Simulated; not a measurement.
# CsKMg: further runs on a relaxed guess

This session takes a relaxed cell of CsKMg and sets out to compute bands, density of states and charges.

Computed with an electronic-structure code (DFT PBE, scalar-relativistic, plane waves, PAW, unless a step's input says otherwise).

1 further run of the same task is left out (set aside as unsound or not needed).

### Step 1. Starting point

It takes space group P4/nmm (No. 129, tetragonal). Conventional cell: a = 6.004 Å, b = 6.004 Å, c = 10.665 Å, α = 90.00°, β = 90.00°, γ = 90.00°. K (site symmetry 4mm) has 5 Mg at 3.82 to 4.38 Å as nearest neighbours. Cs (site symmetry -4m2) is surrounded by 4 Mg at 4.16 Å and 4 Cs at 4.25 Å. Mg (site symmetry 4mm) has 5 K at 3.82 to 4.38 Å and 4 Cs at 4.16 Å as nearest neighbours.

Coordinates:

```xyz
6
Lattice="6.0042 0.0000 0.0000 0.0000 6.0042 0.0000 0.0000 0.0000 10.6650" Properties=species:S:1:pos:R:3 pbc="T T T"
K     3.0021    0.0000    3.9705
K     0.0000    3.0021    6.6945
Cs    3.0021    3.0021    0.0000
Cs    0.0000    0.0000    0.0000
Mg    0.0000    3.0021    2.8784
Mg    3.0021    0.0000    7.7866
```

The cell was relaxed beforehand at this level, from a database cell with other species swapped in; it is a trial structure. At a tolerance of 0.05 Å it has space group P4/nmm (No. 129); it has 64.08 Å³/atom, an uncorrected energy of +0.25 eV/atom over the elements.

### Step 2. Bands, states and charges

File input.yaml:

```yaml
crystal:
  lattice:
    - [6.0041981303, 0.0, 0.0]
    - [0.0, 6.0041981303, 0.0]
    - [0.0, 0.0, 10.6649767996]
  atoms:
    - { symbol: K, position: [0.5, 0.0, 0.3722892772] }
    - { symbol: K, position: [0.0, 0.5, 0.6277107228] }
    - { symbol: Cs, position: [0.5, 0.5, 0.0] }
    - { symbol: Cs, position: [0.0, 0.0, 0.0] }
    - { symbol: Mg, position: [0.0, 0.5, 0.2698924273] }
    - { symbol: Mg, position: [0.5, 0.0, 0.7301075727] }
basis:
  ecutwfc: 420
kpoints:
  mp_grid: { grid: [6, 6, 4] }
  band_path:
    path:
      - [[0.0, 0.0, 0.0], [0.0, 0.5, 0.0], [0.5, 0.5, 0.0], [0.0, 0.0, 0.0], [0.0, 0.0, 0.5], [0.0, 0.5, 0.5], [0.5, 0.5, 0.5], [0.0, 0.0, 0.5]]
      - [[0.0, 0.5, 0.0], [0.0, 0.5, 0.5]]
      - [[0.5, 0.5, 0.0], [0.5, 0.5, 0.5]]
    npoints: 14
hamiltonian:
  xc: pbe
scf:
  occupations: { method: gaussian, width: 0.1 }
  n_extra_bands: 15
output:
  forces: true
  stress: true
  eigenvalues: true
  populations: true
  dos: { projected: true, de: 0.02, nscf_kmesh: { grid: [8, 8, 5] } }
  bader: true
  write_density: true
  write_potential: true
  elf: true
  volumetric_format: npy
```

Launch:

```console
> dft run input.yaml --threads 1 --pin off --max-ram 2560MiB --backend cpu --events-out ev --progress --plain --runs-dir out
```

What it wrote:

```text
Warning: RAYON_NUM_THREADS=1 ignored (pool sized by the plan → 1); use --threads N
scf.n_extra_bands = 15 over 28 filled bands (N_el = 56.0): the run solves 43 bands
Engine: dft, aarch64-unknown-linux-gnu
Pseudopotentials: kind: paw
Pseudopotential: K, paw, valence charge 9, recommended cutoff 420 eV (normal), K.paw
Pseudopotential: Cs, paw, valence charge 9, recommended cutoff 420 eV (normal), Cs.paw
Pseudopotential: Mg, paw, valence charge 10, recommended cutoff 420 eV (normal), Mg.paw
Functional definition: PBE
  parameter kappa = 0.804
  parameter beta = 0.06672455060314922
  exchange = pbe_x(kappa = kappa, mu = beta*pi^2/3)
  correlation = pbe_c(beta = beta)
Crystal: 6 atoms, lattice volume = 384.477 Å³
Basis set: ecut = 420 eV, 7527 PW (Γ), exchange–correlation on 90×90×144 points (8 copies of the dense FFT grid, shifted against one another)
Bands: 43, of which v1, the nominal top of the filled ones, is band 28 counted from 1 (27 counted from 0)
Symmetry: 16 space group operations
Space group: P4/nmm (ITA 129), of the structure as read, at distance tolerance 7.3e-5 Å
k-points: 30 of 144
Non-local potential: K, projectors of the file, l = 0: 3, l = 1: 2, l = 2: 2
Non-local potential: Cs, projectors of the file, l = 0: 3, l = 1: 2, l = 2: 2, l = 3: 2
Non-local potential: Mg, projectors of the file, l = 0: 3, l = 1: 2, l = 2: 1
PAW form: soft (Blöchl's): semilocal exchange-correlation on the pseudo side does not see the compensation charge
PAW one-centre angular grid: K, 110 points (default); XC on 64 Gauss nodes
PAW one-centre angular grid: Cs, 194 points (default); XC on 64 Gauss nodes
PAW one-centre angular grid: Mg, 110 points (default); XC on 64 Gauss nodes
Initial density: superposition of atomic densities (neutral atoms: chi_scale 0, normalization atom), corrected by the library's trained network
Initial wavefunctions: pseudopotential atomic-orbital guess
Functional: x = pbe(κ = 0.804, μ = 0.2195149727645171), c = pbe(β = 0.06672455060314922)
SCF iter   1: F=—  HF=-18263.218886 eV  |F-HF|=—  |Δ(HF+E_count)|=         —  Δρ=1.22e-3  dr2=7.82e-2  ethr=1.77e-3  ⟨swp⟩=13.1  Hψ=8532  notcnv=0  defer=5
preconditioner: auto → Kerker (q_TF=auto, 1.979 Å⁻¹)  [metal: Δε(μ)=0.035 eV  Ē_g=3.572 eV  σ=0.100 eV  W_gap=0.20  n_scr=46 (ndim 8)  ℏωp=5.4 eV  f_vac=0.000  D(μ)=3.04/eV (n_scr^D=8)]
SCF iter   2: F=—  HF=-18263.216611 eV  |F-HF|=—  |Δ(HF+E_count)|=   2.28e-3  Δρ=8.36e-4  dr2=3.68e-2  ethr=1.40e-4  ⟨swp⟩=1.3  Hψ=1543  notcnv=0  defer=7
SCF iter   3: F=—  HF=-18263.211637 eV  |F-HF|=—  |Δ(HF+E_count)|=   4.97e-3  Δρ=3.21e-4  dr2=4.81e-3  ethr=6.57e-5  ⟨swp⟩=1.6  Hψ=1106  notcnv=0  defer=7
SCF iter   4: F=—  HF=-18263.210817 eV  |F-HF|=—  |Δ(HF+E_count)|=   8.20e-4  Δρ=1.28e-4  dr2=2.17e-4  ethr=8.59e-6  ⟨swp⟩=2.0  Hψ=1165  notcnv=0  defer=7
SCF iter   5: F=—  HF=-18263.210820 eV  |F-HF|=—  |Δ(HF+E_count)|=   3.12e-6  Δρ=6.24e-5  dr2=6.93e-5  ethr=3.87e-7  ⟨swp⟩=2.2  Hψ=1528  notcnv=0  defer=7
SCF iter   6: F=—  HF=-18263.210762 eV  |F-HF|=—  |Δ(HF+E_count)|=   5.78e-5  Δρ=1.57e-5  dr2=2.59e-6  ethr=1.24e-7  ⟨swp⟩=2.1  Hψ=1372  notcnv=0  defer=9
SCF iter   7: F=—  HF=-18263.210763 eV  |F-HF|=—  |Δ(HF+E_count)|=   6.68e-7  Δρ=5.01e-6  dr2=2.67e-7  ethr=4.62e-9  ⟨swp⟩=2.2  Hψ=1640  notcnv=0  defer=9
SCF iter   8: F=-18263.210763 eV  HF=-18263.210763 eV  |F-HF|=5.08e-9  |Δ(HF+E_count)|=   5.26e-8  Δρ=1.88e-6  dr2=2.88e-8  ethr=1.79e-10  ⟨swp⟩=17.9  Hψ=10077  notcnv=0
SCF 1 converged in 8 iterations: F = -18263.210763 eV  dr2 = 2.88e-8
NSCF: frozen V_eff on 129 k-points
NSCF: frozen V_eff on 45 k-points
SCF converged after 8 iterations
Free energy (F): -18263.210763 eV
Harris-Foulkes:  -18263.210763 eV  (|F-HF|=5.08e-9)
Internal energy: -18263.194330 eV  (E = F + TS)
E sigma→0 (E₀):  -18263.202547 eV
Entropy (-TS):   -0.016433 eV (-2.739 meV/atom)
Fermi energy:    2.630420 eV
--- Per-component energies (eV) ---
  E_band       = -1221.193403
  E_kinetic    = 934.023549
  E_local      = -6058.672541  (includes V_loc(G=0)·N_el)
  E_nonlocal   = 279.952795
  E_hartree    = 2214.757050
  E_xc         = -668.368606
  E_vxc        = -646.285330  (∫ρ·V_xc dr)
  E_paw        = -12284.060933  (= ΣΔE_a)
  E_vpaw       = -159.721823  (= ΣTr[D̂ρ^β])
  E_aug_tail   = -0.000015  (compensation charges beyond the density's cutoff)
  E_ewald      = -2680.825629
  E_smearing   = -0.016433  (= −TS)
  E_closure    = 0.000000  (closes the sum)
  Σ components = -18263.210763   (vs F -18263.210763, Δ=0.00e0)
--- Forces (eV/Å), atoms counted from 1 ---
  atom   1  K      0.00000000     0.00000000     0.00124559
  atom   2  K      0.00000000     0.00000000    -0.00124559
  atom   3  Cs     0.00000000     0.00000000     0.00000000
  atom   4  Cs     0.00000000     0.00000000     0.00000000
  atom   5  Mg     0.00000000     0.00000000    -0.00449936
  atom   6  Mg     0.00000000     0.00000000     0.00449936
  max |Σ_I F_I| component: 4.34e-19 eV/Å
--- Stress (GPa, compression-positive) ---
       -0.012547       0.000000       0.000000
        0.000000      -0.012547       0.000000
        0.000000       0.000000       0.006026
  P = ⅓ Tr σ = -0.0064 GPa (-0.064 kbar)
--- Band table (eV; the first three rows and the last of 30) ---
  k-point 0: bands = ["-74.1241", "-74.1241", "-40.8858", "-40.8858", "-40.8842", "-40.8842", "-40.8842", "-40.8842", "-29.2231", "-29.2223", "-20.8199", "-20.7192", "-12.7247", "-12.7177", "-12.6987", "-12.6987", "-12.6890", "-12.6890", "-7.9345", "-7.9345", "-7.6633", "-7.4695", "-7.3641", "-7.3641", "-0.4722", "0.3294", "1.7506", "2.6114", "3.4735", "3.4735", "3.9848", "4.0018", "4.0018", "4.0326", "4.3076", "4.3354", "4.7218", "5.7041", "6.0473", "6.0473", "6.0827", "6.5869", "6.5869"]
  k-point 1: bands = ["-74.1241", "-74.1241", "-40.8858", "-40.8858", "-40.8842", "-40.8842", "-40.8842", "-40.8842", "-29.2231", "-29.2223", "-20.8199", "-20.7192", "-12.7248", "-12.7177", "-12.6987", "-12.6987", "-12.6890", "-12.6890", "-7.9345", "-7.9345", "-7.6634", "-7.4695", "-7.3641", "-7.3641", "-0.3859", "0.1609", "1.9226", "2.5498", "3.4381", "3.4381", "3.6195", "4.1063", "4.1063", "4.3379", "4.4156", "4.4180", "4.7967", "5.2830", "5.6348", "5.6348", "6.0038", "6.6119", "6.8365"]
  k-point 2: bands = ["-74.1241", "-74.1241", "-40.8858", "-40.8858", "-40.8842", "-40.8842", "-40.8842", "-40.8842", "-29.2231", "-29.2223", "-20.8199", "-20.7192", "-12.7249", "-12.7176", "-12.6986", "-12.6986", "-12.6890", "-12.6890", "-7.9345", "-7.9345", "-7.6635", "-7.4695", "-7.3641", "-7.3641", "-0.1650", "-0.1297", "2.2100", "2.3300", "3.4094", "3.4094", "3.5800", "4.2222", "4.2222", "4.2733", "4.3404", "4.6757", "4.8412", "5.2585", "5.3699", "5.3699", "5.8148", "6.5374", "6.8257"]
  k-point 29: bands = ["-74.1241", "-74.1241", "-40.8858", "-40.8858", "-40.8842", "-40.8842", "-40.8842", "-40.8842", "-29.2227", "-29.2227", "-20.7686", "-20.7686", "-12.7209", "-12.7209", "-12.7021", "-12.7021", "-12.6894", "-12.6894", "-8.0497", "-8.0497", "-7.5586", "-7.5586", "-7.2969", "-7.2969", "0.5277", "0.5277", "2.4896", "2.4896", "2.7594", "2.7594", "3.2681", "3.2681", "3.4854", "3.4854", "4.5511", "4.5511", "5.1763", "5.1763", "5.7903", "5.7903", "6.3752", "6.3752", "7.2604"]
--- Löwdin populations: 6 sites ---
  site symbol       q [e]
     0      K      9.0700
     1      K      9.0700
     2     Cs      8.8515
     3     Cs      8.8515
     4     Mg      9.6988
     5     Mg      9.6988
  spilling = 0.013563 (of n_electrons = 56.000000)
--- Bader charges: 6 sites ---
  site symbol  charge [e]  shift [e]
     0      K      0.5450     0.0000
     1      K      0.5450     0.0000
     2     Cs      0.3622     0.0000
     3     Cs      0.3622     0.0000
     4     Mg     -0.9073     0.0000
     5     Mg     -0.9073     0.0000
  estimated error of the sums over rays = 3.2e-4 e
```

It took 2 min on 1 thread of Arm Neoverse V2, shared host; peak memory 1.3 GiB.

By site:

```tsv
atom	Löwdin electrons	Bader charge (e)	Bader volume (Å³)
K1	9.07	+0.55	42.4
K2	9.07	+0.55	42.4
Cs3	8.85	+0.36	56.9
Cs4	8.85	+0.36	56.9
Mg5	9.70	-0.91	93.0
Mg6	9.70	-0.91	93.0
```

The Löwdin counts miss 0.76 of the 56 electrons, which the atomic orbitals do not span, so they are no charges.

From bands.tsv, the levels nearest the Fermi level at the path's corners, in eV from the Fermi level:

```tsv
point	band 25	band 26	band 27	band 28	band 29	band 30	band 31	band 32
Γ	-3.10	-2.30	-0.88	-0.02	0.84	0.84	1.35	1.37
X	-2.35	-2.35	-0.53	-0.53	0.29	0.29	1.29	1.29
M	-2.08	-2.08	-0.35	-0.35	0.28	0.28	0.66	0.66
Γ	-3.10	-2.30	-0.88	-0.02	0.84	0.84	1.35	1.37
Z	-2.79	-2.76	-0.42	-0.30	0.78	0.78	0.95	1.59
R	-2.32	-2.32	-0.73	-0.73	0.70	0.70	1.30	1.30
A	-2.10	-2.10	-0.14	-0.14	0.13	0.13	0.64	0.64
Z	-2.79	-2.76	-0.42	-0.30	0.78	0.78	0.95	1.59
X	-2.35	-2.35	-0.53	-0.53	0.29	0.29	1.29	1.29
R	-2.32	-2.32	-0.73	-0.73	0.70	0.70	1.30	1.30
M	-2.08	-2.08	-0.35	-0.35	0.28	0.28	0.66	0.66
A	-2.10	-2.10	-0.14	-0.14	0.13	0.13	0.64	0.64
```

Counts of states by energy window (eV from the Fermi level), total and by projection:

| from | to | total | K 4s | Cs 6s | Mg 3s |
| --- | --- | --- | --- | --- | --- |
| -8 | -7 | 0.00 | 0.00 | 0.00 | 0.00 |
| -7 | -6 | 0.00 | 0.00 | 0.00 | 0.00 |
| -6 | -5 | 0.00 | 0.00 | 0.00 | 0.00 |
| -5 | -4 | 0.00 | 0.00 | 0.00 | 0.00 |
| -4 | -3 | 0.05 | 0.01 | 0.01 | 0.02 |
| -3 | -2 | 3.95 | 0.45 | 0.42 | 2.96 |
| -2 | -1 | 0.00 | 0.00 | 0.00 | 0.00 |
| -1 | 0 | 3.93 | 1.63 | 1.15 | 0.39 |
| 0 | 1 | 6.76 | 0.82 | 1.13 | 0.17 |
| 1 | 2 | 6.78 | 0.28 | 0.27 | 0.07 |
| 2 | 3 | 6.83 | 0.18 | 0.23 | 0.11 |

The solved bands begin to run out at 3.5 eV, so nothing above is shown.

Below -8 eV lie 48 or so more states.

Density in a lattice plane of the grid's cell (edges 6.00 and 10.66 Å, at 0.000 of the third edge), which holds K and Cs and Mg.

Ten even steps from '0' (-0.06 e/Å³) to '9' (20.53 e/Å³):
```
00000000000000
00000000000000
00000000000000
00000000000000
00000029200000
00000016100000
00000000000000
00000000000000
00000000000000
00000000000000
00000000000000
00000011100000
00000012100000
00000000000000
00000000000000
00000000000000
00000000000000
00000000000000
00000000000000
00000000000000
```
Columns run along the first of these edges and rows up along the second, over one cell in 14 and 20 even steps from the bottom left corner. Atoms in the plane (fractional): K at (0.50, 0.37), Cs at (0.00, 0.00), Mg at (0.50, 0.73).

ELF in the same plane.

Values, 12 rows by 6 columns:
```
0.88 0.63 0.18 0.70 0.18 0.63
0.10 0.07 0.73 0.22 0.73 0.07
0.13 0.50 0.12 0.30 0.12 0.50
0.21 0.51 0.34 0.27 0.34 0.51
0.21 0.33 0.64 0.67 0.64 0.33
0.21 0.17 0.03 0.09 0.03 0.17
0.21 0.06 0.56 0.84 0.56 0.06
0.21 0.07 0.59 0.83 0.59 0.07
0.13 0.16 0.04 0.24 0.04 0.16
0.10 0.05 0.20 0.26 0.20 0.05
0.88 0.70 0.07 0.34 0.07 0.70
0.03 0.88 0.07 0.29 0.07 0.88
```
Columns run along the first of these edges and rows up along the second, over one cell in 6 and 12 even steps from the bottom left corner. Atoms in the plane (fractional): K at (0.50, 0.37), Cs at (0.00, 0.00), Mg at (0.50, 0.73).

Both are smooth fields of the valence electrons: close to the nuclei they are not physical.

Outside the cores ELF peaks at 0.83 beside Mg, off the lines to its neighbours, 1.5 Å from Mg.

### Step 3. A run with other settings

File input.yaml:

```yaml
crystal:
  lattice:
    - [11.34628992, 0.0, 0.0]
    - [0.0, 11.34628992, 0.0]
    - [0.0, 0.0, 20.15388501]
  atoms:
    - { symbol: K, position: [0.5, 0.0, 0.3722892772] }
    - { symbol: K, position: [0.0, 0.5, 0.6277107228] }
    - { symbol: Cs, position: [0.5, 0.5, 0.0] }
    - { symbol: Cs, position: [0.0, 0.0, 0.0] }
    - { symbol: Mg, position: [0.0, 0.5, 0.2698924273] }
    - { symbol: Mg, position: [0.5, 0.0, 0.7301075727] }
basis:
  ecutwfc: 420
kpoints:
  mp_grid: { grid: [6, 6, 4] }
hamiltonian:
  xc: pbe
scf:
  occupations: { method: gaussian, width: 0.1 }
  max_iter: 100
output:
  forces: true
  eigenvalues: true
  stress: true
```

Launch:

```console
> dft run input.yaml --threads 1 --pin off --max-ram 2560MiB --backend cpu --events-out ev --progress --plain --runs-dir out
```

What it wrote, cut to the lines that bear on the results:

```text
Warning: RAYON_NUM_THREADS=1 ignored (pool sized by the plan → 1); use --threads N
[...]
[... 5 set-up lines as earlier in the session ...]
[...]
Crystal: 6 atoms, lattice volume = 2594.577 Å³
Basis set: ecut = 420 eV, 50647 PW (Γ), exchange–correlation on 160×160×270 points (8 copies of the dense FFT grid, shifted against one another)
Bands: 34, of which v1, the nominal top of the filled ones, is band 28 counted from 1 (27 counted from 0)
[... 1 set-up line as earlier in the session ...]
Space group: P4/nmm (ITA 129), of the structure as read, at distance tolerance 1.4e-4 Å
k-points: 30 of 144
[...]
SCF converged after 10 iterations
the last check of whether an eigenvalue changes by more than its tolerance under the output density was not made (no_room)
Free energy (F): -18258.708758 eV
[...]
E sigma→0 (E₀):  -18258.651997 eV
Entropy (-TS):   -0.113522 eV (-18.920 meV/atom)
Fermi energy:    -1.368046 eV
[...]
--- Forces (eV/Å), atoms counted from 1 ---
  atom   1  K      0.00000000     0.00000000    -0.01084244
  atom   2  K      0.00000000     0.00000000     0.01084244
  atom   3  Cs    -0.00000000     0.00000000     0.00000000
  atom   4  Cs    -0.00000000     0.00000000    -0.00000000
  atom   5  Mg     0.00000000     0.00000000    -0.00589846
  atom   6  Mg     0.00000000     0.00000000     0.00589846
[...]
--- Stress (GPa, compression-positive) ---
       -0.079092       0.000000       0.000000
        0.000000      -0.079092       0.000000
        0.000000       0.000000      -0.066471
  P = ⅓ Tr σ = -0.0749 GPa (-0.749 kbar)
--- Band table (eV; the first three rows and the last of 30) ---
[...]
```

It took 3.5 min on 1 thread of Arm Neoverse V2, shared host; peak memory 2.3 GiB.

### Step 4. Checking the result

This run ends as converged. Convergence says nothing about whether the input makes sense.

Lengths in bohr were typed where ångström are read, so every distance is 1.89 times too long and the bonds are broken. The shortest distance in the input is 7.21 Å, between atoms 2 (K) and 5 (Mg).

What to do: divide the lengths by 1.8897.

```tsv
run	ending	energy change	pressure (GPa)	gap (eV)	force (eV/Å)	cycles	time
step 2	converged	0	0.0	0.00	0.00	8	2 min
altered	converged	+750.3 meV/atom	-0.1	0.00	0.01	10	3.5 min
```

Changing the structure moves the energy by +750.3 meV/atom.

### Step 5. Outcome

```
                 quantity                          value
                      gap                   none (metal)
states at the Fermi level           2.68 per eV per cell
            Bader charges  K +0.55, Cs +0.36, Mg -0.91 e
```

There is no gap at this level. Bader charges reach 0.9 e, so charge transfer in this metal is moderate.
